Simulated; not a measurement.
# GaSi2H7: single points with varied inputs, part 2 of 2

Gaussian basis; the settings change from run to run. The steps go on from the part before.

## (7) LC-wPBE/STO-3G

This run has charge +1, multiplicity 2, atoms shaken by 0.08 Å.

File in.yaml:

```yaml
crystal:
  periodic: [false, false, false]
  atoms:
    - {symbol: Si, position_ang: [-1.314983, 0.697254, -0.770480]}
    - {symbol: Si, position_ang: [-0.014899, -0.909035, -0.255819]}
    - {symbol: Ga, position_ang: [1.857306, -0.090649, 1.264646]}
    - {symbol: H, position_ang: [-2.505508, 0.224784, -1.732373]}
    - {symbol: H, position_ang: [-0.431556, 1.709453, -1.629212]}
    - {symbol: H, position_ang: [-2.067860, 1.635082, 0.297156]}
    - {symbol: H, position_ang: [-0.765072, -1.937566, 0.536763]}
    - {symbol: H, position_ang: [0.404812, -1.627840, -1.456477]}
    - {symbol: H, position_ang: [1.706195, -0.014768, 2.891353]}
    - {symbol: H, position_ang: [3.191552, 0.419323, 0.557860]}
basis:
  gaussian: {orbitals: STO-3G}
total_charge: 1
magnetization: {spin_polarized: true, initial_magnetization: 1}
hamiltonian: {xc: {name: LC-wPBE}}
output: {forces: true}
```

On the command line:

```console
$ dft run in.yaml --threads 2 --pin off --events-out ev --progress --plain --max-ram 4352MiB
```

The log of the run, cut to the lines that bear on the results:

```text
Functional definition: LC-wPBE
  name "LC-wPBE"
  cite "Vydrov & Scuseria, J. Chem. Phys. 125, 234109 (2006) doi:10.1063/1.2409292"
  cite "Heyd & Scuseria, J. Chem. Phys. 120, 7274 (2004) doi:10.1063/1.1668634"
  cite "Ernzerhof & Perdew, J. Chem. Phys. 109, 3313 (1998) doi:10.1063/1.476928"
  cite "Perdew, Burke & Ernzerhof, Phys. Rev. Lett. 77, 3865 (1996) doi:10.1103/PhysRevLett.77.3865"
  parent pbe
[...]
461 factors; integrals over basis functions are off by at most 7.4e-5 eV
215 factors; integrals over basis functions are off by at most 3.6e-6 eV
[...]
mean field -67428.00519180 eV, -2477.9334864553 hartree, gradient 4.3e-7 eV, S^2 0.750778; 6 other end points of the search recorded, 0 dependent functions left out
[...]
reference -67428.00519181 eV, -2477.9334864554 hartree; 33, 32 occupied and 10, 11 virtual orbitals, 461 factors
Total energy: -67428.00519181 eV, -2477.9334864554 hartree
Atom 0 at    -1.314983     0.697254    -0.770480 Å, force    -3.858252     6.120070    -2.804021 eV/Å
Atom 1 at    -0.014899    -0.909035    -0.255819 Å, force     0.322240    -3.098737     1.615296 eV/Å
Atom 2 at     1.857306    -0.090649     1.264646 Å, force     0.306342     0.015199     0.376532 eV/Å
Atom 3 at    -2.505508     0.224784    -1.732373 Å, force     2.627488     0.462757     1.959255 eV/Å
Atom 4 at    -0.431556     1.709453    -1.629212 Å, force    -1.703304    -2.067375     1.710390 eV/Å
Atom 5 at    -2.067860     1.635082     0.297156 Å, force     1.927586    -2.343594    -1.710513 eV/Å
Atom 6 at    -0.765072    -1.937566     0.536763 Å, force     1.053742     0.991745    -0.309959 eV/Å
Atom 7 at     0.404812    -1.627840    -1.456477 Å, force     0.584464     0.527274     0.498304 eV/Å
Atom 8 at     1.706195    -0.014768     2.891353 Å, force     0.171603    -0.068528    -2.057188 eV/Å
Atom 9 at     3.191552     0.419323     0.557860 Å, force    -1.431907    -0.538810     0.721904 eV/Å
Dipole moment:     0.559415    -0.159646     0.412888 e Å
```

It took 7.5 s on 2 threads of Arm Neoverse V2, shared host.

Largest force 7.759 eV/Å, ⟨S²⟩ 0.751.

## (8) BCCD(T)/def2-SVP

Options: charge -1, multiplicity 2, correlated electrons set to all, the search for lower states set to light.

File in.yaml:

```yaml
crystal:
  periodic: [false, false, false]
  atoms:
    - {symbol: Si, position_ang: [-1.380025, 0.754116, -0.795511]}
    - {symbol: Si, position_ang: [0.045181, -0.986391, -0.143776]}
    - {symbol: Ga, position_ang: [1.816555, -0.082757, 1.209947]}
    - {symbol: H, position_ang: [-2.498699, 0.260643, -1.643067]}
    - {symbol: H, position_ang: [-0.615587, 1.773367, -1.565373]}
    - {symbol: H, position_ang: [-1.953511, 1.417645, 0.407345]}
    - {symbol: H, position_ang: [-0.768262, -1.992373, 0.597596]}
    - {symbol: H, position_ang: [0.566907, -1.637063, -1.379952]}
    - {symbol: H, position_ang: [1.654938, 0.031831, 2.769502]}
    - {symbol: H, position_ang: [3.132503, 0.460981, 0.543290]}
basis:
  gaussian: {orbitals: def2-SVP}
total_charge: -1
magnetization: {spin_polarized: true, initial_magnetization: 1}
hamiltonian: {xc: {name: HF}}
correlation: {method: bccd_t, electrons: all}
scf: {lower_state_search: light}
```

The command is unchanged.

The log of the run, cut to the lines that bear on the results:

```text
Functional definition: HF
  name "HF"
  cite "Fock, Z. Phys. 61, 126 (1930) doi:10.1007/BF01340294"
  parent pbe
[...]
1018 factors; integrals over basis functions are off by at most 1.3e-3 eV
[...]
mean field -68157.19040154 eV, -2504.7305486536 hartree, gradient 1.4e-6 eV, S^2 0.764857; 1 other end points of the search recorded, 0 dependent functions left out
determinant -68157.19040154 eV, -2504.7305486536 hartree, with singles and doubles -68171.73749497 eV, -2505.2651444769 hartree
determinant -68154.17154704 eV, -2504.6196077971 hartree, with singles and doubles -68168.78375870 eV, -2505.1565966709 hartree
reference -68157.19040154 eV, -2504.7305486536 hartree; 34, 33 occupied and 69, 70 virtual orbitals, 1018 factors
second order -13.46055919 eV of doubles, -0.00000000 eV of singles
cycle   1  -14.49945709 eV  change    4.8e-2 eV  update   1.1e-2
[...]
cycle   7  -14.48923680 eV  change    6.5e-5 eV  update   2.2e-5
perturbative correction -0.55651584 eV, -0.0204515800 hartree
Total energy: -68172.23615419 eV, -2505.2834698651 hartree
```

It took 4.9 min on 2 threads of Arm Neoverse V2, shared host; peak memory 3 GiB.

⟨S²⟩ 0.765.

## (9) B2GP-PLYP/def2-SVP

in.yaml, as its differences from that of step 8:

```diff
@@ -15,6 +15,3 @@
   gaussian: {orbitals: def2-SVP}
-total_charge: -1
-magnetization: {spin_polarized: true, initial_magnetization: 1}
-hamiltonian: {xc: {name: HF}}
-correlation: {method: bccd_t, electrons: all}
-scf: {lower_state_search: light}
+hamiltonian: {xc: {name: B2GP-PLYP}}
+output: {forces: true}
```

Same command.

The log of the run, cut to the lines that bear on the results:

```text
Functional definition: B2GP-PLYP
  name "B2GP-PLYP"
  cite "Karton, Tarnopolsky, Lamère, Schatz & Martin, J. Phys. Chem. A 112, 12868 (2008) doi:10.1021/jp801805p"
  cite "Becke, Phys. Rev. A 38, 3098 (1988) doi:10.1103/PhysRevA.38.3098"
  cite "Lee, Yang & Parr, Phys. Rev. B 37, 785 (1988) doi:10.1103/PhysRevB.37.785"
[...]
1018 factors; integrals over basis functions are off by at most 1.3e-3 eV
[...]
mean field -68206.42972321 eV, -2506.5400603493 hartree, gradient 7.6e-6 eV, S^2 0.000000; 0 other end points of the search recorded, 0 dependent functions left out
19 core orbitals not correlated: weight in the atoms' cores, before any rotation towards them, 1.000 or more for the frozen orbitals, at most 0.000 for the correlated occupied ones
reference -68206.42986886 eV, -2506.5400657021 hartree; 14, 14 occupied and 70, 70 virtual orbitals, 1018 factors
[...]
Atom 0 at    -1.380025     0.754116    -0.795511 Å, force    -0.136541     0.121035    -0.070449 eV/Å
Atom 1 at     0.045181    -0.986391    -0.143776 Å, force    -0.005189    -0.170027    -0.035035 eV/Å
Atom 2 at     1.816555    -0.082757     1.209947 Å, force     0.121176     0.038494     0.088246 eV/Å
Atom 3 at    -2.498699     0.260643    -1.643067 Å, force     0.036268     0.016304     0.027744 eV/Å
Atom 4 at    -0.615587     1.773367    -1.565373 Å, force    -0.018731    -0.025470     0.023202 eV/Å
Atom 5 at    -1.953511     1.417645     0.407345 Å, force     0.018626    -0.015879    -0.030959 eV/Å
Atom 6 at    -0.768262    -1.992373     0.597596 Å, force     0.028735     0.032317    -0.015261 eV/Å
Atom 7 at     0.566907    -1.637063    -1.379952 Å, force    -0.008453     0.022550     0.039293 eV/Å
Atom 8 at     1.654938     0.031831     2.769502 Å, force     0.016212     0.000508    -0.064839 eV/Å
Atom 9 at     3.132503     0.460981     0.543290 Å, force    -0.052105    -0.019831     0.038058 eV/Å
Dipole moment:     0.038881    -0.036620     0.020071 e Å
```

It took 6.5 s on 2 threads of Arm Neoverse V2, shared host.

Largest force 0.196 eV/Å, dipole 0.27 D.

## (10) SPW92/aug-cc-pVTZ

Options: unrestricted orbitals, the search for lower states set to full.

in.yaml, as its differences from that of step 9:

```diff
@@ -14,4 +14,5 @@
 basis:
-  gaussian: {orbitals: def2-SVP}
-hamiltonian: {xc: {name: B2GP-PLYP}}
-output: {forces: true}
+  gaussian: {orbitals: aug-cc-pVTZ}
+magnetization: {spin_polarized: true, initial_magnetization: 0}
+hamiltonian: {xc: {name: SPW92}}
+scf: {lower_state_search: full}
```

The command is unchanged.

The log of the run:

```text
Functional definition: SPW92
  name "SPW92"
  cite "Dirac, Proc. Camb. Phil. Soc. 26, 376 (1930) doi:10.1017/S0305004100016108"
  cite "Slater, Phys. Rev. 81, 385 (1951) doi:10.1103/PhysRev.81.385"
  cite "Perdew & Wang, Phys. Rev. B 45, 13244 (1992) doi:10.1103/PhysRevB.45.13244"
  exchange = slater_x
  correlation = pw_c
1553 factors; their error is unknown
mean field evaluation 1: about -68097.4077 eV, gradient 2.7e1 eV
mean field evaluation 2: about -68096.7894 eV, gradient 3.2e1 eV
mean field evaluation 4: about -68100.7576 eV, gradient 1.3e0 eV
mean field evaluation 8: about -68100.7682 eV, gradient 2.3e-2 eV
mean field evaluation 16: about -68100.7478 eV, gradient 1.6e-5 eV
mean field -68100.74778205 eV, -2502.6563206455 hartree, gradient 1.6e-5 eV, S^2 0.000000; 0 other end points of the search recorded, 0 dependent functions left out
reference -68100.74786332 eV, -2502.6563236322 hartree; 33, 33 occupied and 287, 287 virtual orbitals, 1553 factors
Total energy: -68100.74786332 eV, -2502.6563236322 hartree
```

Wall time 8 s (2 threads of Arm Neoverse V2, shared host); peak memory 0.57 GiB.

⟨S²⟩ 0.000.

## (11) The runs in one table

```tsv
level	charge	multiplicity	geometry	functions	energy (eV)	time
SVWN5/def2-TZVPP	0	1	relaxed	230	-68100.313	1.9 s
LC-wPBE/def2-TZVP	0	1	relaxed, point charge	164	-68235.855	3.3 s
CAM-B3LYP/6-31G*	0	1	relaxed	87	-68241.624	8.5 s
PBEsol/6-31G	0	1	relaxed	69	-68148.677	5.5 s
MP2/aug-cc-pVTZ	0	1	relaxed	320	-68182.633	14 s
LC-wPBE/STO-3G	1	2	shaken	43	-67428.005	7.5 s
BCCD(T)/def2-SVP	-1	2	relaxed	103	-68172.236	4.9 min
B2GP-PLYP/def2-SVP	0	1	relaxed	103	-68211.273	6.5 s
SPW92/aug-cc-pVTZ	0	1	relaxed	320	-68100.748	8 s
```

## (12) Summary of results

What follows sums up all 2 parts.

| quantity | value |
| --- | --- |
| runs | 9 |
| quickest | SVWN5/def2-TZVPP, 1.9 s |
| slowest | BCCD(T)/def2-SVP, 4.9 min |
| spread of total energies, same state and geometry | 141.3 eV |
| dipole, same state and geometry | 0.09 to 0.27 D |

Run time spans a factor of 156, from SVWN5/def2-TZVPP to BCCD(T)/def2-SVP. The jobs differ in tasks and options as well as level. Total energies at one charge and spin differ by 141 eV between levels, so only differences within one level mean anything. At the PBE0-D4/def2-TZVP geometry and in the same state, runs without warnings or point charges leave forces up to 0.58 eV/Å (PBEsol/6-31G).
